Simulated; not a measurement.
**Migration of Ag in GaN**

How high is the barrier in GaN when interstitial Ag hops to an equivalent place? Supercell of 16 sites with charge +1; relaxed ends, then a climbing-image band.

Program: an electronic-structure code. Level of theory: DFT PBE, scalar-relativistic, plane waves, PAW. These are calculated values, not measurements.

## (1) The starting structure

The structure is cubic, space group F-43m (No. 216). Conventional cell: a = 4.548 Å, b = 4.548 Å, c = 4.548 Å, α = 90.00°, β = 90.00°, γ = 90.00°. Around Ga (site symmetry -43m) lie 4 N at 1.97 Å. Around N (site symmetry -43m) lie 4 Ga at 1.97 Å.

As a file:

```cif
data_structure
_symmetry_space_group_name_H-M 'P 1'
_symmetry_Int_Tables_number 1
_cell_length_a 3.2163
_cell_length_b 3.2163
_cell_length_c 3.2163
_cell_angle_alpha 60.000
_cell_angle_beta 60.000
_cell_angle_gamma 60.000
_cell_volume 23.53
loop_
_atom_site_label
_atom_site_type_symbol
_atom_site_fract_x
_atom_site_fract_y
_atom_site_fract_z
_atom_site_occupancy
Ga1 Ga 0.00000 0.00000 0.00000 1
N1 N 0.75000 0.75000 0.75000 1
```

It goes back to an entry of the Materials Project.

This cell was relaxed beforehand with the same method: volume 11.76 Å³/atom, gap on the mesh 1.54 eV.

## (2) The defect cell, relaxed

The supercell's rows are 0 2 0; 0 2 -2; -2 2 0 in vectors of the relaxed cell. Atom 17 is the Ag that will move.

input.yaml

```yaml
crystal:
  lattice:
    - [4.5484769843, 0.0, 4.5484769843]
    - [0.0, -4.5484769843, 4.5484769843]
    - [4.5484769843, -4.5484769843, 0.0]
  atoms:
    - { symbol: Ga, position: [0.0, 0.5, 0.5] }
    - { symbol: Ga, position: [0.0, 0.0, 0.5] }
    - { symbol: Ga, position: [0.5, 0.5, 0.5] }
    - { symbol: Ga, position: [0.5, 0.0, 0.5] }
    - { symbol: Ga, position: [0.0, 0.5, 1.0] }
    - { symbol: Ga, position: [0.0, 0.0, 1.0] }
    - { symbol: Ga, position: [0.5, 0.5, 1.0] }
    - { symbol: Ga, position: [0.5, 0.0, 1.0] }
    - { symbol: "N", position: [0.125, 0.625, 0.125] }
    - { symbol: "N", position: [0.125, 0.125, 0.125] }
    - { symbol: "N", position: [0.625, 0.625, 0.125] }
    - { symbol: "N", position: [0.625, 0.125, 0.125] }
    - { symbol: "N", position: [0.125, 0.625, 0.625] }
    - { symbol: "N", position: [0.125, 0.125, 0.625] }
    - { symbol: "N", position: [0.625, 0.625, 0.625] }
    - { symbol: "N", position: [0.625, 0.125, 0.625] }
    - { symbol: Ag, position: [0.3942549967, 0.8585251664, 0.8639530829] }
total_charge: 1
basis:
  ecutwfc: 420
  xc_grid: 2
kpoints:
  mp_grid: { grid: [3, 3, 3], shift: [0.0, 0.0, 0.0] }
hamiltonian:
  xc: pbe
scf:
  occupations: { method: gaussian, width: 0.02 }
output:
  forces: true
  stress: false
  eigenvalues: true
relax:
  adjacent_minimum: "off"
  f_tol: 0.02
  max_steps: 60
```

Launch:

```console
dft run input.yaml --threads 4 --pin off --max-ram 10240MiB --backend cpu --events-out ev --progress --plain --runs-dir out
```

The log of the run, cut to the lines that bear on the results:

```text
Warning: RAYON_NUM_THREADS=4 ignored (pool sized by the plan → 4); use --threads N
[...]
Pseudopotentials: kind: paw
Pseudopotential: Ga, paw, valence charge 13, recommended cutoff 420 eV (normal), Ga.paw
Pseudopotential: N, paw, valence charge 5, recommended cutoff 420 eV (normal), N.paw
Pseudopotential: Ag, paw, valence charge 19, recommended cutoff 420 eV (normal), Ag.paw
Functional definition: PBE
[...]
Crystal: 17 atoms, lattice volume = 188.204 Å³
Basis set: ecut = 420 eV, 3695 PW (Γ), exchange–correlation on 90×90×90 points (8 copies of the dense FFT grid, shifted against one another)
Bands: 98, of which v1, the nominal top of the filled ones, is band 81 counted from 1 (80 counted from 0)
Symmetry: 1 space group operations
Space group: P1 (ITA 1), of the structure as read, at distance tolerance 5.7e-5 Å
k-points: 14 of 27 (time reversal used)
[...]
SCF iter   1: F=—  HF=-40931.689088 eV  |F-HF|=—  |Δ(HF+E_count)|=         —  Δρ=3.03e-2  dr2=1.13e0  ethr=1.77e-3  ⟨swp⟩=6.5  Hψ=4775  notcnv=0  defer=41
[...]
relax step   1: F+E_penalty+E_count = -40931.22577640 eV  Δ(F+E_penalty+E_count) = +0.000e0 eV  max|allowed force component| = 1.024e1 eV/Å  Δτ_max = 0.0000 Å  (8 SCF iters, dr2 threshold 1.00e-5 eV, accepted)
[...]
relax step   4: F+E_penalty+E_count = -40936.34088026 eV  Δ(F+E_penalty+E_count) = -1.284e-2 eV  max|allowed force component| = 1.174e-1 eV/Å  Δτ_max = 0.0152 Å  (6 SCF iters, dr2 threshold 9.63e-6 eV, accepted)
[...]
relax step   7: F+E_penalty+E_count = -40936.57789632 eV  Δ(F+E_penalty+E_count) = -1.264e-1 eV  max|allowed force component| = 9.180e-1 eV/Å  Δτ_max = 0.1964 Å  (6 SCF iters, dr2 threshold 1.00e-4 eV, accepted)
[...]
relax step  10: F+E_penalty+E_count = -40937.41209086 eV  Δ(F+E_penalty+E_count) = -2.735e-1 eV  max|allowed force component| = 5.419e-1 eV/Å  Δτ_max = 0.2000 Å  (6 SCF iters, dr2 threshold 1.00e-4 eV, accepted)
[...]
relax step  13: F+E_penalty+E_count = -40938.10287390 eV  Δ(F+E_penalty+E_count) = -1.378e-1 eV  max|allowed force component| = 1.027e-1 eV/Å  Δτ_max = 0.2000 Å  (6 SCF iters, dr2 threshold 2.45e-5 eV, accepted)
relax step  14: F+E_penalty+E_count = -40938.12973190 eV  Δ(F+E_penalty+E_count) = -2.686e-2 eV  max|allowed force component| = 1.244e-2 eV/Å  Δτ_max = 0.1239 Å  (7 SCF iters, dr2 threshold 1.59e-6 eV, accepted)
[...]
SCF iter   3: F=—  HF=-40938.129732 eV  |F-HF|=—  |Δ(HF+E_count)|=   1.10e-7  Δρ=5.90e-6  dr2=1.01e-7  ethr=3.46e-10  ⟨swp⟩=2.0  Hψ=1891  notcnv=0
[...]
```

## (3) The output, continued: Ag interstitial, charge +1, atoms relaxed

The log, continued:

```text
SCF iter   4: F=-40938.129732 eV  HF=-40938.129732 eV  |F-HF|=6.42e-9  |Δ(HF+E_count)|=   1.83e-8  Δρ=1.89e-6  dr2=9.99e-9  ethr=6.21e-11  ⟨swp⟩=2.0  Hψ=2301  notcnv=0
iter 5 did not close the SCF: its close was put off for the readings that it lacked (scf_convergence_deferred on its scf_iter line)
SCF iter   5: F=-40938.129732 eV  HF=-40938.129732 eV  |F-HF|=3.06e-10  |Δ(HF+E_count)|=   1.27e-9  Δρ=6.56e-7  dr2=8.66e-10  ethr=6.17e-12  ⟨swp⟩=2.0  Hψ=2242  notcnv=0
SCF iter   6: F=-40938.129732 eV  HF=-40938.129732 eV  |F-HF|=7.28e-12  |Δ(HF+E_count)|=  5.09e-11  Δρ=1.85e-7  dr2=5.87e-11  ethr=1.00e-12  ⟨swp⟩=2.9  Hψ=3696  notcnv=0
SCF 15 converged in 6 iterations: F = -40938.129732 eV  dr2 = 5.87e-11
relax step  15: F+E_penalty+E_count = -40938.12973228 eV  Δ(F+E_penalty+E_count) = -3.861e-7 eV  max|allowed force component| = 1.231e-2 eV/Å  Δτ_max = 0.0000 Å  (6 SCF iters, accepted)
SCF converged after 6 iterations
Free energy (F): -40938.129732 eV
Harris-Foulkes:  -40938.129732 eV  (|F-HF|=7.28e-12)
Internal energy: -40938.129732 eV  (E = F + TS)
E sigma→0 (E₀):  -40938.129732 eV
Fermi energy:    11.930705 eV
--- Per-component energies (eV) ---
  E_band       = -201.591734
  E_kinetic    = 2508.672798
  E_local      = -18326.241235  (includes V_loc(G=0)·N_el)
  E_nonlocal   = 3874.952410
  E_hartree    = 8476.886747
  E_xc         = -1211.544172
  E_vxc        = -1303.729866  (∫ρ·V_xc dr)
  E_paw        = -20864.286888  (= ΣΔE_a)
  E_vpaw       = -3909.019680  (= ΣTr[D̂ρ^β])
  E_aug_tail   = 0.000072  (compensation charges beyond the density's cutoff)
  E_ewald      = -15396.569463
  E_smearing   = -0.000000  (= −TS)
  E_closure    = -0.000000  (closes the sum)
  E_deformation_potential = 19.516299  (in the stress; not in F)
  Σ components = -40938.129732   (vs F -40938.129732, Δ=0.00e0)
--- Forces (eV/Å), atoms counted from 1 ---
  atom   1  Ga     0.00074274     0.00329648     0.00474330
  atom   2  Ga     0.00160584     0.00351684     0.01106484
  atom   3  Ga     0.00376524     0.00006319     0.00397148
  atom   4  Ga    -0.00243954    -0.00156154    -0.00281603
  atom   5  Ga     0.00801242     0.00078680     0.00687840
  atom   6  Ga    -0.00322689     0.00509916    -0.01190358
  atom   7  Ga    -0.00181995    -0.00542482    -0.00579976
  atom   8  Ga     0.00406896    -0.00517333     0.00599036
  atom   9  N     -0.00332653    -0.00232185    -0.00098814
  atom  10  N     -0.00211784    -0.00268578    -0.00564556
  atom  11  N     -0.01085259     0.00192060     0.00549348
  atom  12  N     -0.00758354     0.00351270    -0.01133996
  atom  13  N      0.00080721    -0.00008755    -0.00470067
  atom  14  N      0.00181236     0.00082442    -0.00735787
  atom  15  N      0.00121726    -0.01144857     0.01097029
  atom  16  N      0.00707836    -0.00101911    -0.01086407
  atom  17  Ag     0.00225973     0.01070516     0.01230768
  max |Σ_I F_I| component: 4.20e-6 eV/Å
--- Band table (eV; the first three rows and the last of 14) ---
  k-point 0: bands = ["-80.5437", "-44.1235", "-44.1223", "-44.1180", "-5.0164", "-4.2547", "-4.2418", "-4.2398", "-3.9639", "-3.6312", "-3.6300", "-3.6291", "-2.5528", "-2.5098", "-2.5059", "-2.5048", "-2.4221", "-2.4220", "-2.4184", "-2.4175", "-2.4173", "-2.3638", "-2.3634", "-2.3606", "-2.3145", "-2.3132", "-2.2670", "-2.2669", "-2.2250", "-2.2232", "-2.2225", "-2.1979", "-2.1968", "-2.1967", "-2.1246", "-2.1240", "-2.1238", "-2.0997", "-2.0995", "-2.0767", "-1.9380", "-1.9365", "-1.9300", "-1.3634", "-1.3633", "-1.0241", "-0.8485", "-0.8423", "-0.8408", "-0.4189", "-0.4158", "-0.4153", "3.5622", "3.9868", "3.9875", "4.0089", "4.0097", "4.0116", "4.4067", "6.1533", "6.1721", "6.1756", "7.2267", "7.2269", "8.2422", "8.2454", "8.2568", "8.3675", "8.3717", "8.3877", "10.1585", "10.1612", "10.1691", "10.1812", "10.1845", "10.2018", "10.9176", "10.9179", "11.6064", "11.6377", "11.6459", "12.2155", "14.6383", "14.6503", "14.6523", "14.8801", "15.2264", "15.2289", "15.2353", "17.5256", "17.5275", "17.8960", "19.3240", "19.3254", "19.3301", "19.7757", "20.9807", "20.9856"]
  k-point 1: bands = ["-80.5437", "-44.1235", "-44.1223", "-44.1180", "-4.7801", "-4.3355", "-4.2403", "-4.2284", "-3.9244", "-3.6672", "-3.6175", "-3.6158", "-2.5089", "-2.4891", "-2.4870", "-2.4415", "-2.4208", "-2.4193", "-2.3988", "-2.3985", "-2.3826", "-2.3598", "-2.3565", "-2.3556", "-2.3070", "-2.3034", "-2.2862", "-2.2858", "-2.2540", "-2.2515", "-2.2481", "-2.2468", "-2.2225", "-2.2209", "-2.1710", "-2.1691", "-2.1220", "-2.1119", "-2.1111", "-2.0915", "-2.0372", "-1.9306", "-1.9242", "-1.5352", "-1.3729", "-1.3728", "-0.8878", "-0.8061", "-0.7998", "-0.5722", "-0.5212", "-0.5200", "4.1010", "4.1106", "4.1387", "4.6338", "4.6634", "4.6749", "5.2844", "6.1330", "6.1547", "6.4911", "6.8634", "6.8673", "7.5050", "7.8199", "7.8321", "8.4391", "8.6587", "8.7797", "8.7814", "9.2787", "9.2901", "9.7875", "9.9984", "10.0276", "10.0302", "10.6692", "10.6832", "11.4810", "11.5086", "13.8345", "14.8855", "15.4491", "15.6330", "15.6367", "16.2976", "16.3307", "16.3329", "18.0354", "18.0421", "18.1572", "18.4811", "18.4913", "18.8844", "19.7540", "20.1668", "20.9493"]
  k-point 2: bands = ["-80.5437", "-44.1235", "-44.1223", "-44.1180", "-4.7797", "-4.3377", "-4.2397", "-4.2266", "-3.9248", "-3.6677", "-3.6173", "-3.6155", "-2.5093", "-2.4878", "-2.4855", "-2.4422", "-2.4212", "-2.4197", "-2.3996", "-2.3994", "-2.3814", "-2.3608", "-2.3564", "-2.3561", "-2.3070", "-2.3022", "-2.2860", "-2.2855", "-2.2551", "-2.2519", "-2.2482", "-2.2472", "-2.2222", "-2.2199", "-2.1716", "-2.1702", "-2.1214", "-2.1114", "-2.1104", "-2.0918", "-2.0356", "-1.9320", "-1.9248", "-1.5358", "-1.3730", "-1.3727", "-0.8886", "-0.8058", "-0.7987", "-0.5726", "-0.5207", "-0.5200", "4.1026", "4.1156", "4.1395", "4.6324", "4.6603", "4.6736", "5.2858", "6.1343", "6.1572", "6.4932", "6.8615", "6.8659", "7.5034", "7.8155", "7.8290", "8.4369", "8.6635", "8.7782", "8.7799", "9.2737", "9.2883", "9.7930", "9.9925", "10.0312", "10.0328", "10.6662", "10.6816", "11.4852", "11.5159", "13.8316", "14.8823", "15.4503", "15.6335", "15.6381", "16.3013", "16.3311", "16.3340", "18.0339", "18.0428", "18.1631", "18.4805", "18.4932", "18.8853", "19.7532", "20.1609", "20.9466"]
  k-point 13: bands = ["-80.5437", "-44.1235", "-44.1223", "-44.1180", "-4.5479", "-4.3995", "-4.2733", "-4.2261", "-3.8737", "-3.7184", "-3.6120", "-3.6084", "-2.5041", "-2.4534", "-2.4524", "-2.4247", "-2.4146", "-2.4112", "-2.4022", "-2.3983", "-2.3614", "-2.3606", "-2.3560", "-2.3278", "-2.3156", "-2.3114", "-2.2938", "-2.2893", "-2.2873", "-2.2771", "-2.2574", "-2.2347", "-2.2159", "-2.2001", "-2.1896", "-2.1714", "-2.1458", "-2.1270", "-2.1181", "-2.1084", "-1.9966", "-1.9815", "-1.9380", "-1.7004", "-1.4930", "-1.3747", "-1.3501", "-0.9395", "-0.9173", "-0.4774", "-0.3827", "-0.3437", "4.2001", "4.3858", "4.5295", "4.9046", "5.1558", "5.4985", "5.7629", "6.1481", "6.2952", "6.4611", "6.5791", "6.9791", "7.0833", "7.1346", "7.8386", "8.0737", "8.3225", "8.6509", "8.7505", "8.9470", "9.2185", "9.5005", "9.5686", "9.7796", "9.7971", "10.1479", "10.4456", "10.7121", "11.3756", "14.9483", "15.5356", "15.8116", "16.4971", "16.7131", "16.7646", "17.4198", "17.4242", "17.9383", "17.9474", "18.1724", "18.3374", "18.5886", "18.7279", "19.3969", "19.8331", "20.2947"]
--- Relaxed structure (15 steps of the walk, 15 accepted, 0 SCFs on fresh bases) ---
  F+E_penalty+E_count = -40938.12973228 eV   max|allowed force component| = 1.231e-2 eV/Å
  atoms:
    - { symbol: Ga, position: [-0.007811783456557753, 0.49287245810738123, 0.49280373682104794] }
    - { symbol: Ga, position: [-0.0078609123151052, 0.02047675917620719, 0.49316787066031753] }
    - { symbol: Ga, position: [0.47711217633051306, 0.5065367941990071, 0.507574176879519] }
    - { symbol: Ga, position: [0.46572729750429315, 0.020225630897468483, 0.49193711606750956] }
    - { symbol: Ga, position: [-0.007870789989840865, 0.4928812894420909, 1.021046205215407] }
    - { symbol: Ga, position: [-0.0192656542407044, 0.006368398652133311, 1.0059642443484458] }
    - { symbol: Ga, position: [0.4654233458969992, 0.49162459658037116, 1.020833374727629] }
    - { symbol: Ga, position: [0.4656920543706815, 0.020252685522470504, 1.020927757397555] }
    - { symbol: N, position: [0.103429336858406, 0.6350559794144521, 0.13019740977142596] }
    - { symbol: N, position: [0.10359499204587344, 0.13027568336382853, 0.13032833484825188] }
    - { symbol: N, position: [0.5968595293356026, 0.6226805191057961, 0.156618393373553] }
    - { symbol: N, position: [0.6094320654471057, 0.12974070829016754, 0.12987404264499441] }
    - { symbol: N, position: [0.1260843609865797, 0.6244715132918118, 0.6241354382637724] }
    - { symbol: N, position: [0.10356000417296259, 0.1302959713072957, 0.6347439006616079] }
    - { symbol: N, position: [0.5968650291847587, 0.6225702926802871, 0.6227888576709238] }
    - { symbol: N, position: [0.597213821816471, 0.15554912763773932, 0.6228738318345907] }
    - { symbol: Ag, position: [0.7260701227519631, 0.7566467587314912, 0.7581383917134489] }
```

Run time: 2.8 min. Hardware: 4 threads of Arm Neoverse V1, shared host; peak memory 0.82 GiB.

Relaxation path:

```csv
step,energy from step 1 (eV/cell),largest force component (eV/Å)
1,0.0000,10.2403
2,-4.8838,1.5031
3,-5.1023,0.3926
4,-5.1151,0.1174
5,-5.1388,0.1569
6,-5.2257,0.7126
7,-5.3521,0.9180
8,-5.5981,0.7851
9,-5.9128,0.6767
10,-6.1863,0.5419
11,-6.4905,0.4456
12,-6.7393,0.2641
13,-6.8771,0.1027
14,-6.9040,0.0124
15,-6.9040,0.0123
```

Step 1 is the start. Step 15 solves the same geometry again.

The atom that moved most is Ag17, by 1.74 Å.

## (4) A further run, with the input changed

input.yaml

```yaml
crystal:
  lattice:
    - [4.5484769843, 0.0, 4.5484769843]
    - [0.0, -4.5484769843, 4.5484769843]
    - [4.5484769843, -4.5484769843, 0.0]
  atoms:
    - { symbol: Ga, position: [-0.0078117835, 0.4928724581, 0.4928037368] }
    - { symbol: Ga, position: [-0.0078609123, 0.0204767592, 0.4931678707] }
    - { symbol: Ga, position: [0.4771121763, 0.5065367942, 0.5075741769] }
    - { symbol: Ga, position: [0.4657272975, 0.0202256309, 0.4919371161] }
    - { symbol: Ga, position: [-0.00787079, 0.4928812894, 1.0210462052] }
    - { symbol: Ga, position: [-0.0192656542, 0.0063683987, 1.0059642443] }
    - { symbol: Ga, position: [0.4654233459, 0.4916245966, 1.0208333747] }
    - { symbol: Ga, position: [0.4656920544, 0.0202526855, 1.0209277574] }
    - { symbol: "N", position: [0.1034293369, 0.6350559794, 0.1301974098] }
    - { symbol: "N", position: [0.103594992, 0.1302756834, 0.1303283348] }
    - { symbol: "N", position: [0.5968595293, 0.6226805191, 0.1566183934] }
    - { symbol: "N", position: [0.6094320654, 0.1297407083, 0.1298740426] }
    - { symbol: "N", position: [0.126084361, 0.6244715133, 0.6241354383] }
    - { symbol: "N", position: [0.1035600042, 0.1302959713, 0.6347439007] }
    - { symbol: "N", position: [0.5968650292, 0.6225702927, 0.6227888577] }
    - { symbol: "N", position: [0.5972138218, 0.1555491276, 0.6228738318] }
    - { symbol: Ag, position: [0.7260701228, 0.7566467587, 0.7581383917] }
total_charge: 1
basis:
  xc_grid: 2
kpoints:
  mp_grid: { grid: [1, 1, 1], shift: [0.0, 0.0, 0.0] }
hamiltonian:
  xc: revpbe
scf:
  occupations: { method: gaussian, width: 0.02 }
output:
  forces: true
  eigenvalues: true
```

Launch:

```console
dft run input.yaml --threads 4 --pin off --max-ram 10240MiB --backend cpu --events-out ev --progress --plain --runs-dir out
```

The log of the run, cut to the lines that bear on the results:

```text
Warning: RAYON_NUM_THREADS=4 ignored (pool sized by the plan → 4); use --threads N
[...]
[... 4 set-up lines as earlier in the session ...]
Functional definition: revPBE
[...]
Crystal: 17 atoms, lattice volume = 188.204 Å³
Basis set: ecut = 420 eV, 3695 PW (Γ), exchange–correlation on 90×90×90 points (8 copies of the dense FFT grid, shifted against one another)
Bands: 98, of which v1, the nominal top of the filled ones, is band 81 counted from 1 (80 counted from 0)
[... 2 set-up lines as earlier in the session ...]
k-points: 1
[...]
SCF iter   1: F=—  HF=-40971.829691 eV  |F-HF|=—  |Δ(HF+E_count)|=         —  Δρ=5.08e-2  dr2=3.42e0  ethr=1.77e-3  ⟨swp⟩=6.0  Hψ=329  notcnv=0  defer=2
[...]
SCF iter  10: F=-40970.702061 eV  HF=-40970.702061 eV  |F-HF|=7.23e-8  |Δ(HF+E_count)|=   2.96e-7  Δρ=6.32e-6  dr2=9.26e-8  ethr=6.17e-11  ⟨swp⟩=10.0  Hψ=477  notcnv=0
[...]
SCF converged after 10 iterations
Free energy (F): -40970.702061 eV
[...]
E sigma→0 (E₀):  -40970.702061 eV
Fermi energy:    12.369837 eV
[...]
--- Forces (eV/Å), atoms counted from 1 ---
  atom   1  Ga    -0.00449764     0.31611155    -0.00313334
  atom   2  Ga    -0.00239197     0.00021973     0.32349104
  atom   3  Ga     0.00369425    -0.00099447     0.00365571
  atom   4  Ga    -0.31489043    -0.00426010    -0.00498766
  atom   5  Ga     0.32079533    -0.00516452    -0.00054830
  atom   6  Ga    -0.00064678     0.00917541    -0.00719059
  atom   7  Ga    -0.00364914    -0.00652689    -0.31593743
  atom   8  Ga     0.00371485    -0.31841219     0.00101160
[...]
--- Band table (eV) ---
[...]
```

Wall time 1.3 s (4 threads of Arm Neoverse V1, shared host); peak memory 0.39 GiB.

## (5) Can this result be trusted?

The program finished normally. Convergence says nothing about whether the input makes sense.

In the input, kpoints.mp_grid.grid is [1, 1, 1]. One k-point can't sample the Brillouin zone of so small a cell.

To undo it: set kpoints.mp_grid.grid to [3, 3, 3].

```csv
run,ending,energy change,gap (eV),force (eV/Å),cycles,time
step 2,converged,-,0.57,0.02,-,2.8 min
altered,converged,not comparable,0.47,0.32,10,1.3 s
```

A change of functional puts the total energy on another scale; the gap on the mesh goes from 0.57 to 0.47 eV and the largest force goes from 0.02 to 0.32 eV/Å. The k-point mesh changed too.

(Continued in part 2 of 2.)
